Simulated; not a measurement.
**AgCl: energies, forces and stress near the listed structure**

Aim: see how energy, forces, stress and gap of AgCl answer to random distortions, further strains and shifts, swapped elements, distortions that keep the symmetry. Nothing is relaxed unless a step says so.

Computed with an electronic-structure code (DFT PBE, scalar-relativistic, plane waves, PAW, unless a step's input says otherwise).

## 1. The structure to begin with

Symmetry: Pm-3m, No. 221, cubic system. Conventional cell: a = 3.434 Å, b = 3.434 Å, c = 3.434 Å, α = 90.00°, β = 90.00°, γ = 90.00°. Around Ag (site symmetry m-3m) lie 8 Cl at 2.97 Å. Cl (site symmetry m-3m) is surrounded by 8 Ag at 2.97 Å.

As a file:

```
Ag Cl
1.0
     3.43397    0.00000    0.00000
     0.00000    3.43397    0.00000
     0.00000    0.00000    3.43397
Ag Cl
1 1
Direct
  0.00000 0.00000 0.00000
  0.50000 0.50000 0.50000
```

The structure comes from the Materials Project (structure only).

## 2. The listed cell as it stands

Input file input.yaml:

```yaml
crystal:
  lattice:
    - [3.433973, 0.0, 0.0]
    - [0.0, 3.433973, 0.0]
    - [0.0, 0.0, 3.433973]
  atoms:
    - { symbol: Ag, position: [0.0, 0.0, 0.0] }
    - { symbol: Cl, position: [0.5, 0.5, 0.5] }
basis:
  ecutwfc: 420
kpoints:
  mp_grid: { grid: [10, 10, 10] }
hamiltonian:
  xc: pbe
scf:
  occupations: { method: gaussian, width: 0.02 }
output:
  forces: true
  stress: true
  eigenvalues: true
  populations: true
```

The log of the run:

```text
Warning: RAYON_NUM_THREADS=1 ignored (pool sized by the plan → 1); use --threads N
Engine: dft, x86_64-unknown-linux-gnu
Pseudopotentials: kind: paw
Pseudopotential: Ag, paw, valence charge 19, recommended cutoff 420 eV (normal), Ag.paw
Pseudopotential: Cl, paw, valence charge 7, recommended cutoff 420 eV (normal), Cl.paw
Functional definition: PBE
  parameter kappa = 0.804
  parameter beta = 0.06672455060314922
  exchange = pbe_x(kappa = kappa, mu = beta*pi^2/3)
  correlation = pbe_c(beta = beta)
Crystal: 2 atoms, lattice volume = 40.494 Å³
Basis set: ecut = 420 eV, 751 PW (Γ), exchange–correlation on 48×48×48 points (8 copies of the dense FFT grid, shifted against one another)
Bands: 17, of which v1, the nominal top of the filled ones, is band 13 counted from 1 (12 counted from 0)
Symmetry: 48 space group operations
Space group: Pm-3m (ITA 221), of the structure as read, at distance tolerance 3.4e-5 Å
k-points: 56 of 1000
Non-local potential: Ag, projectors of the file, l = 0: 3, l = 1: 2, l = 2: 2, l = 3: 1
Non-local potential: Cl, projectors of the file, l = 0: 2, l = 1: 2, l = 2: 2
PAW form: soft (Blöchl's): semilocal exchange-correlation on the pseudo side does not see the compensation charge
PAW one-centre angular grid: Ag, 590 points (default); XC on 64 Gauss nodes
PAW one-centre angular grid: Cl, 110 points (default); XC on 64 Gauss nodes
Initial density: superposition of atomic densities (neutral atoms: chi_scale 0, normalization atom), corrected by the library's trained network
Initial wavefunctions: pseudopotential atomic-orbital guess
Functional: x = pbe(κ = 0.804, μ = 0.2195149727645171), c = pbe(β = 0.06672455060314922)
SCF iter   1: F=—  HF=-8670.619936 eV  |F-HF|=—  |Δ(HF+E_count)|=         —  Δρ=1.63e-3  dr2=6.31e-4  ethr=1.77e-3  ⟨swp⟩=5.1  Hψ=4603  notcnv=0
preconditioner: auto → none  [insulator: Δε(μ)=0.576 eV  Ē_g=11.075 eV  σ=0.020 eV  W_gap=1.00  n_scr=6 (ndim 8)  ℏωp=24.8 eV  f_vac=0.000  D(μ)=0.00/eV (n_scr^D=0)  ε∞_Penn≈6.0]
SCF iter   2: F=—  HF=-8670.620265 eV  |F-HF|=—  |Δ(HF+E_count)|=   3.29e-4  Δρ=9.69e-4  dr2=1.86e-4  ethr=2.43e-6  ⟨swp⟩=2.2  Hψ=2284  notcnv=0
SCF iter   3: F=—  HF=-8670.620221 eV  |F-HF|=—  |Δ(HF+E_count)|=   4.33e-5  Δρ=4.52e-4  dr2=1.70e-5  ethr=7.16e-7  ⟨swp⟩=2.5  Hψ=1510  notcnv=0
SCF iter   4: F=—  HF=-8670.620253 eV  |F-HF|=—  |Δ(HF+E_count)|=   3.17e-5  Δρ=6.87e-5  dr2=6.73e-7  ethr=6.55e-8  ⟨swp⟩=2.7  Hψ=1535  notcnv=0
iter 5 did not close the SCF: its close was put off for the readings that it lacked (scf_convergence_deferred on its scf_iter line)
SCF iter   5: F=-8670.620253 eV  HF=-8670.620253 eV  |F-HF|=2.08e-8  |Δ(HF+E_count)|=   1.02e-7  Δρ=1.43e-5  dr2=3.69e-8  ethr=2.59e-9  ⟨swp⟩=2.8  Hψ=1522  notcnv=0
SCF iter   6: F=-8670.620253 eV  HF=-8670.620253 eV  |F-HF|=9.31e-10  |Δ(HF+E_count)|=   3.64e-8  Δρ=2.84e-6  dr2=3.52e-9  ethr=1.42e-10  ⟨swp⟩=2.0  Hψ=3106  notcnv=0
SCF 1 converged in 6 iterations: F = -8670.620253 eV  dr2 = 3.52e-9
SCF converged after 6 iterations
Free energy (F): -8670.620253 eV
Harris-Foulkes:  -8670.620253 eV  (|F-HF|=9.31e-10)
Internal energy: -8670.620253 eV  (E = F + TS)
E sigma→0 (E₀):  -8670.620253 eV
Fermi energy:    8.691798 eV
--- Per-component energies (eV) ---
  E_band       = -341.910742
  E_kinetic    = 688.405920
  E_local      = -3086.542676  (includes V_loc(G=0)·N_el)
  E_nonlocal   = 112.774498
  E_hartree    = 1355.389890
  E_xc         = -289.689175
  E_vxc        = -353.765968  (∫ρ·V_xc dr)
  E_paw        = -4564.702904  (= ΣΔE_a)
  E_vpaw       = -413.565106  (= ΣTr[D̂ρ^β])
  E_aug_tail   = 0.000407  (compensation charges beyond the density's cutoff)
  E_ewald      = -2886.256214
  E_smearing   = -0.000000  (= −TS)
  E_closure    = 0.000000  (closes the sum)
  Σ components = -8670.620253   (vs F -8670.620253, Δ=0.00e0)
--- Forces (eV/Å), atoms counted from 1 ---
  atom   1  Ag    -0.00000000     0.00000000    -0.00000000
  atom   2  Cl     0.00000000     0.00000000     0.00000000
  max |Σ_I F_I| component: 7.36e-30 eV/Å
--- Stress (GPa, compression-positive) ---
       -0.125075       0.000000      -0.000000
        0.000000      -0.125075       0.000000
        0.000000       0.000000      -0.125075
  P = ⅓ Tr σ = -0.1251 GPa (-1.251 kbar)
--- Band table (eV; the first three rows and the last of 56) ---
  k-point 0: bands = ["-81.1639", "-44.6911", "-44.6911", "-44.6911", "-6.1657", "5.6895", "5.6895", "6.6262", "6.6262", "6.6262", "6.9034", "6.9034", "6.9034", "8.9783", "17.7338", "17.7338", "22.0743"]
  k-point 1: bands = ["-81.1638", "-44.6920", "-44.6910", "-44.6910", "-6.1252", "5.5774", "5.7030", "6.3458", "6.3458", "6.5582", "6.6309", "7.2194", "7.2194", "9.4936", "17.7319", "17.7735", "21.3960"]
  k-point 2: bands = ["-81.1638", "-44.6944", "-44.6909", "-44.6909", "-6.0157", "4.9590", "5.7386", "6.0206", "6.0206", "6.4481", "6.6434", "7.6426", "7.6426", "10.4160", "17.4644", "17.7264", "20.2574"]
  k-point 55: bands = ["-81.1628", "-44.6992", "-44.6992", "-44.6992", "-5.0377", "4.1080", "4.1080", "4.1080", "6.9405", "6.9405", "8.2307", "8.2307", "8.2307", "13.1879", "13.1879", "13.1879", "15.1647"]
--- Löwdin populations: 2 sites ---
  site symbol       q [e]
     0     Ag     18.4091
     1     Cl      7.5047
  spilling = 0.003316 (of n_electrons = 26.000000)
```

Run time: 1.9 s. Hardware: 1 thread of an x86-64 CPU, shared host; peak memory 0.45 GiB.

Per atom:

| atom | Löwdin electrons |
| --- | --- |
| Ag1 | 18.41 |
| Cl2 | 7.50 |

## 3. Substitution of an element, cell strained: Cl → F, first probe

Against the listed cell: F takes all sites of Cl, and lengths are scaled by 0.891 as a first guess of the size; strain xx, yy, zz, yz, xz, xy = +2.7, +2.7, +2.7, +0.0, +0.0, +0.0 %.

Input file input.yaml:

```yaml
crystal:
  lattice:
    - [3.1400499361, 0.0, 0.0]
    - [0.0, 3.1400499361, 0.0]
    - [0.0, 0.0, 3.1400499361]
  atoms:
    - { symbol: Ag, position: [0.0, 0.0, 0.0] }
    - { symbol: F, position: [0.5, 0.5, 0.5] }
basis:
  ecutwfc: 420
kpoints:
  mp_grid: { grid: [6, 6, 6] }
hamiltonian:
  xc: pbe
scf:
  occupations: { method: gaussian, width: 0.1 }
output:
  forces: true
  stress: true
  eigenvalues: true
```

The log of the run:

```text
[... 32 lines left out ...]
SCF 1 converged in 6 iterations: F = -8397.894043 eV  dr2 = 3.13e-10
SCF converged after 6 iterations
Free energy (F): -8397.894043 eV
Harris-Foulkes:  -8397.894043 eV  (|F-HF|=2.07e-10)
Internal energy: -8397.892808 eV  (E = F + TS)
E sigma→0 (E₀):  -8397.893425 eV
Entropy (-TS):   -0.001235 eV (-0.618 meV/atom)
Fermi energy:    7.919721 eV
--- Per-component energies (eV) ---
  E_band       = -355.085405
  E_kinetic    = 731.625818
  E_local      = -3098.253872  (includes V_loc(G=0)·N_el)
  E_nonlocal   = 157.894624
  E_hartree    = 1334.530757
  E_xc         = -261.569347
  E_vxc        = -332.849264  (∫ρ·V_xc dr)
  E_paw        = -4105.700067  (= ΣΔE_a)
  E_vpaw       = -482.566849  (= ΣTr[D̂ρ^β])
  E_aug_tail   = 0.002302  (compensation charges beyond the density's cutoff)
  E_ewald      = -3156.423023
  E_smearing   = -0.001235  (= −TS)
  E_closure    = 0.000000  (closes the sum)
  Σ components = -8397.894043   (vs F -8397.894043, Δ=0.00e0)
--- Forces (eV/Å), atoms counted from 1 ---
  atom   1  Ag    -0.00000000     0.00000000    -0.00000000
  atom   2  F      0.00000000     0.00000000    -0.00000000
  max |Σ_I F_I| component: 2.41e-29 eV/Å
--- Stress (GPa, compression-positive) ---
       -5.693509       0.000000       0.000000
        0.000000      -5.693509       0.000000
        0.000000       0.000000      -5.693509
  P = ⅓ Tr σ = -5.6935 GPa (-56.935 kbar)
--- Band table (eV; the first three rows and the last of 20) ---
  k-point 0: bands = ["-80.9384", "-44.4593", "-44.4593", "-44.4593", "-12.9462", "5.6310", "5.6310", "5.9722", "5.9722", "5.9722", "7.1262", "7.1262", "7.1262", "7.5606", "23.4217", "23.4217", "23.4217"]
  k-point 1: bands = ["-80.9380", "-44.4671", "-44.4587", "-44.4587", "-12.9118", "4.9425", "5.6690", "5.7767", "5.7767", "6.1893", "7.1381", "7.2978", "7.2978", "8.5828", "20.0076", "23.5546", "23.5546"]
  k-point 2: bands = ["-80.9372", "-44.4829", "-44.4575", "-44.4575", "-12.8419", "4.0172", "5.4760", "5.4760", "5.7462", "6.8784", "7.1620", "7.5546", "7.5546", "10.4379", "16.2982", "23.7392", "23.7392"]
  k-point 19: bands = ["-80.9336", "-44.4854", "-44.4854", "-44.4854", "-12.6132", "4.0926", "4.0926", "4.0926", "7.5255", "7.5255", "7.8461", "7.8461", "7.8461", "16.0559", "16.0559", "16.0559", "18.6528"]
```

Run time: 0.89 s. Hardware: 1 thread of an x86-64 CPU, shared host; peak memory 0.4 GiB.

## 4. One element swapped, cell strained: Cl → F

input.yaml: that of step 3 with these lines changed.

```diff
@@ -11,3 +11,3 @@
 kpoints:
-  mp_grid: { grid: [6, 6, 6] }
+  mp_grid: { grid: [14, 14, 14] }
 hamiltonian:
@@ -20 +20,2 @@
   eigenvalues: true
+  populations: true
```

The log of the run:

```text
Warning: RAYON_NUM_THREADS=1 ignored (pool sized by the plan → 1); use --threads N
[... 3 set-up lines as earlier in the session ...]
Pseudopotential: F, paw, valence charge 7, recommended cutoff 420 eV (normal), F.paw
[... 5 set-up lines as earlier in the session ...]
Crystal: 2 atoms, lattice volume = 30.961 Å³
Basis set: ecut = 420 eV, 619 PW (Γ), exchange–correlation on 48×48×48 points (8 copies of the dense FFT grid, shifted against one another)
Bands: 17, of which v1, the nominal top of the filled ones, is band 13 counted from 1 (12 counted from 0)
[... 1 set-up line as earlier in the session ...]
Space group: Pm-3m (ITA 221), of the structure as read, at distance tolerance 3.1e-5 Å
k-points: 120 of 2744
[... 1 set-up line as earlier in the session ...]
Non-local potential: F, projectors of the file, l = 0: 2, l = 1: 2, l = 2: 1
[... 2 set-up lines as earlier in the session ...]
PAW one-centre angular grid: F, 110 points (default); XC on 64 Gauss nodes
[... 3 set-up lines as earlier in the session ...]
SCF iter   1: F=—  HF=-8397.893014 eV  |F-HF|=—  |Δ(HF+E_count)|=         —  Δρ=3.48e-3  dr2=3.50e-3  ethr=1.77e-3  ⟨swp⟩=4.8  Hψ=8718  notcnv=0
preconditioner: auto → none  [insulator: Δε(μ)=0.201 eV  Ē_g=13.771 eV  σ=0.100 eV  W_gap=0.82  n_scr=6 (ndim 8)  ℏωp=28.3 eV  f_vac=0.000  D(μ)=0.17/eV (n_scr^D=0)  ε∞_Penn≈5.2]
SCF iter   2: F=—  HF=-8397.892760 eV  |F-HF|=—  |Δ(HF+E_count)|=   2.54e-4  Δρ=9.65e-4  dr2=3.20e-4  ethr=1.34e-5  ⟨swp⟩=1.0  Hψ=3020  notcnv=0
SCF iter   3: F=—  HF=-8397.892768 eV  |F-HF|=—  |Δ(HF+E_count)|=   7.82e-6  Δρ=1.70e-4  dr2=9.25e-6  ethr=1.23e-6  ⟨swp⟩=2.2  Hψ=2977  notcnv=0
SCF iter   4: F=—  HF=-8397.892741 eV  |F-HF|=—  |Δ(HF+E_count)|=   2.68e-5  Δρ=5.17e-5  dr2=4.37e-7  ethr=3.56e-8  ⟨swp⟩=2.0  Hψ=2725  notcnv=0
iter 5 did not close the SCF: its close was put off for the readings that it lacked (scf_convergence_deferred on its scf_iter line)
SCF iter   5: F=-8397.892742 eV  HF=-8397.892742 eV  |F-HF|=1.98e-8  |Δ(HF+E_count)|=   2.23e-7  Δρ=7.86e-6  dr2=4.69e-9  ethr=1.68e-9  ⟨swp⟩=2.0  Hψ=3480  notcnv=0
SCF iter   6: F=-8397.892742 eV  HF=-8397.892742 eV  |F-HF|=1.86e-10  |Δ(HF+E_count)|=   2.14e-8  Δρ=1.27e-6  dr2=2.63e-10  ethr=1.80e-11  ⟨swp⟩=1.0  Hψ=6108  notcnv=0
SCF 1 converged in 6 iterations: F = -8397.892742 eV  dr2 = 2.63e-10
SCF converged after 6 iterations
Free energy (F): -8397.892742 eV
Harris-Foulkes:  -8397.892742 eV  (|F-HF|=1.86e-10)
Internal energy: -8397.891876 eV  (E = F + TS)
E sigma→0 (E₀):  -8397.892309 eV
Entropy (-TS):   -0.000866 eV (-0.433 meV/atom)
Fermi energy:    7.923198 eV
--- Per-component energies (eV) ---
  E_band       = -355.015543
  E_kinetic    = 731.651836
  E_local      = -3098.348269  (includes V_loc(G=0)·N_el)
  E_nonlocal   = 157.903179
  E_hartree    = 1334.605847
  E_xc         = -261.570073
  E_vxc        = -332.849954  (∫ρ·V_xc dr)
  E_paw        = -4105.713674  (= ΣΔE_a)
  E_vpaw       = -482.586499  (= ΣTr[D̂ρ^β])
  E_aug_tail   = 0.002302  (compensation charges beyond the density's cutoff)
  E_ewald      = -3156.423023
  E_smearing   = -0.000866  (= −TS)
  E_closure    = 0.000000  (closes the sum)
  Σ components = -8397.892742   (vs F -8397.892742, Δ=0.00e0)
--- Forces (eV/Å), atoms counted from 1 ---
  atom   1  Ag     0.00000000     0.00000000    -0.00000000
  atom   2  F      0.00000000     0.00000000     0.00000000
  max |Σ_I F_I| component: 3.47e-29 eV/Å
--- Stress (GPa, compression-positive) ---
       -5.676992       0.000000       0.000000
        0.000000      -5.676992       0.000000
        0.000000       0.000000      -5.676992
  P = ⅓ Tr σ = -5.6770 GPa (-56.770 kbar)
--- Band table (eV; the first three rows and the last of 120) ---
  k-point 0: bands = ["-80.9348", "-44.4559", "-44.4559", "-44.4559", "-12.9438", "5.6331", "5.6331", "5.9744", "5.9744", "5.9744", "7.1287", "7.1287", "7.1287", "7.5614", "23.4227", "23.4227", "23.4227"]
  k-point 1: bands = ["-80.9347", "-44.4574", "-44.4558", "-44.4558", "-12.9370", "5.4942", "5.6406", "5.9315", "5.9315", "5.9671", "7.1311", "7.1668", "7.1668", "7.8093", "22.1141", "23.4509", "23.4509"]
  k-point 2: bands = ["-80.9345", "-44.4618", "-44.4554", "-44.4554", "-12.9179", "5.0963", "5.6617", "5.8231", "5.8231", "6.1127", "7.1377", "7.2621", "7.2621", "8.3652", "20.5435", "23.5250", "23.5250"]
  k-point 119: bands = ["-80.9299", "-44.4820", "-44.4820", "-44.4820", "-12.6107", "4.0946", "4.0946", "4.0946", "7.5280", "7.5280", "7.8488", "7.8488", "7.8488", "16.0566", "16.0566", "16.0566", "18.6536"]
--- Löwdin populations: 2 sites ---
  site symbol       q [e]
     0     Ag     18.3158
     1      F      7.6124
  spilling = 0.002759 (of n_electrons = 26.000000)
```

Run time: 3.2 s. Hardware: 1 thread of an x86-64 CPU, shared host; peak memory 0.46 GiB.

Site by site:

| atom | Löwdin electrons |
| --- | --- |
| Ag1 | 18.32 |
| F2 | 7.61 |

## 5. A change within the space group


Input file input.yaml:

```yaml
crystal:
  lattice:
    - [3.4332518657, 0.0, 0.0]
    - [0.0, 3.4332518657, 0.0]
    - [0.0, 0.0, 3.4332518657]
  atoms:
    - { symbol: Ag, position: [0.0, 0.0, 0.0] }
    - { symbol: Cl, position: [0.5, 0.5, 0.5] }
basis:
  ecutwfc: 420
kpoints:
  mp_grid: { grid: [10, 10, 10] }
hamiltonian:
  xc: pbe
scf:
  occupations: { method: gaussian, width: 0.05 }
output:
  forces: true
  stress: true
  eigenvalues: true
```

The log of the run:

```text
Warning: RAYON_NUM_THREADS=1 ignored (pool sized by the plan → 1); use --threads N
[... 9 set-up lines as earlier in the session ...]
Crystal: 2 atoms, lattice volume = 40.468 Å³
Basis set: ecut = 420 eV, 751 PW (Γ), exchange–correlation on 48×48×48 points (8 copies of the dense FFT grid, shifted against one another)
Bands: 17, of which v1, the nominal top of the filled ones, is band 13 counted from 1 (12 counted from 0)
[... 2 set-up lines as earlier in the session ...]
k-points: 56 of 1000
[... 8 set-up lines as earlier in the session ...]
SCF iter   1: F=—  HF=-8670.619963 eV  |F-HF|=—  |Δ(HF+E_count)|=         —  Δρ=1.63e-3  dr2=6.27e-4  ethr=1.77e-3  ⟨swp⟩=5.6  Hψ=4478  notcnv=0
preconditioner: auto → none  [insulator: Δε(μ)=0.577 eV  Ē_g=11.077 eV  σ=0.050 eV  W_gap=1.00  n_scr=6 (ndim 8)  ℏωp=24.8 eV  f_vac=0.000  D(μ)=0.00/eV (n_scr^D=0)  ε∞_Penn≈6.0]
SCF iter   2: F=—  HF=-8670.620291 eV  |F-HF|=—  |Δ(HF+E_count)|=   3.28e-4  Δρ=9.68e-4  dr2=1.85e-4  ethr=2.41e-6  ⟨swp⟩=2.2  Hψ=2131  notcnv=0
SCF iter   3: F=—  HF=-8670.620249 eV  |F-HF|=—  |Δ(HF+E_count)|=   4.24e-5  Δρ=4.52e-4  dr2=1.70e-5  ethr=7.12e-7  ⟨swp⟩=2.5  Hψ=1511  notcnv=0
SCF iter   4: F=—  HF=-8670.620276 eV  |F-HF|=—  |Δ(HF+E_count)|=   2.72e-5  Δρ=6.96e-5  dr2=6.94e-7  ethr=6.55e-8  ⟨swp⟩=2.7  Hψ=1532  notcnv=0
iter 5 did not close the SCF: its close was put off for the readings that it lacked (scf_convergence_deferred on its scf_iter line)
SCF iter   5: F=-8670.620276 eV  HF=-8670.620276 eV  |F-HF|=2.01e-8  |Δ(HF+E_count)|=   9.91e-8  Δρ=1.46e-5  dr2=3.84e-8  ethr=2.67e-9  ⟨swp⟩=2.8  Hψ=1506  notcnv=0
SCF iter   6: F=-8670.620276 eV  HF=-8670.620276 eV  |F-HF|=1.04e-9  |Δ(HF+E_count)|=   3.65e-8  Δρ=2.90e-6  dr2=3.66e-9  ethr=1.48e-10  ⟨swp⟩=2.0  Hψ=3108  notcnv=0
SCF 1 converged in 6 iterations: F = -8670.620276 eV  dr2 = 3.66e-9
SCF converged after 6 iterations
Free energy (F): -8670.620276 eV
Harris-Foulkes:  -8670.620276 eV  (|F-HF|=1.04e-9)
Internal energy: -8670.620276 eV  (E = F + TS)
E sigma→0 (E₀):  -8670.620276 eV
Fermi energy:    8.705731 eV
--- Per-component energies (eV) ---
  E_band       = -341.684291
  E_kinetic    = 688.417146
  E_local      = -3085.563436  (includes V_loc(G=0)·N_el)
  E_nonlocal   = 112.773505
  E_hartree    = 1355.011746
  E_xc         = -289.695398
  E_vxc        = -353.774718  (∫ρ·V_xc dr)
  E_paw        = -4564.701790  (= ΣΔE_a)
  E_vpaw       = -413.563158  (= ΣTr[D̂ρ^β])
  E_aug_tail   = 0.000407  (compensation charges beyond the density's cutoff)
  E_ewald      = -2886.862455
  E_smearing   = -0.000000  (= −TS)
  E_closure    = -0.000000  (closes the sum)
  Σ components = -8670.620276   (vs F -8670.620276, Δ=0.00e0)
--- Forces (eV/Å), atoms counted from 1 ---
  atom   1  Ag     0.00000000    -0.00000000    -0.00000000
  atom   2  Cl     0.00000000     0.00000000     0.00000000
  max |Σ_I F_I| component: 1.18e-30 eV/Å
--- Stress (GPa, compression-positive) ---
       -0.095738       0.000000       0.000000
        0.000000      -0.095738       0.000000
        0.000000       0.000000      -0.095738
  P = ⅓ Tr σ = -0.0957 GPa (-0.957 kbar)
--- Band table (eV; the first three rows and the last of 56) ---
  k-point 0: bands = ["-81.1547", "-44.6819", "-44.6819", "-44.6819", "-6.1589", "5.6976", "5.6976", "6.6356", "6.6356", "6.6356", "6.9120", "6.9120", "6.9120", "8.9891", "17.7436", "17.7436", "22.0897"]
  k-point 1: bands = ["-81.1547", "-44.6829", "-44.6819", "-44.6819", "-6.1184", "5.5852", "5.7111", "6.3545", "6.3545", "6.5668", "6.6403", "7.2287", "7.2287", "9.5046", "17.7416", "17.7839", "21.4098"]
  k-point 2: bands = ["-81.1546", "-44.6853", "-44.6817", "-44.6817", "-6.0087", "4.9661", "5.7468", "6.0290", "6.0290", "6.4570", "6.6528", "7.6523", "7.6523", "10.4274", "17.4763", "17.7358", "20.2698"]
  k-point 55: bands = ["-81.1537", "-44.6901", "-44.6901", "-44.6901", "-5.0290", "4.1143", "4.1143", "4.1143", "6.9503", "6.9503", "8.2414", "8.2414", "8.2414", "13.1966", "13.1966", "13.1966", "15.1785"]
```

Wall time 1.6 s (1 thread of an x86-64 CPU, shared host); peak memory 0.45 GiB.

(Part 1 of 2 ends here.)
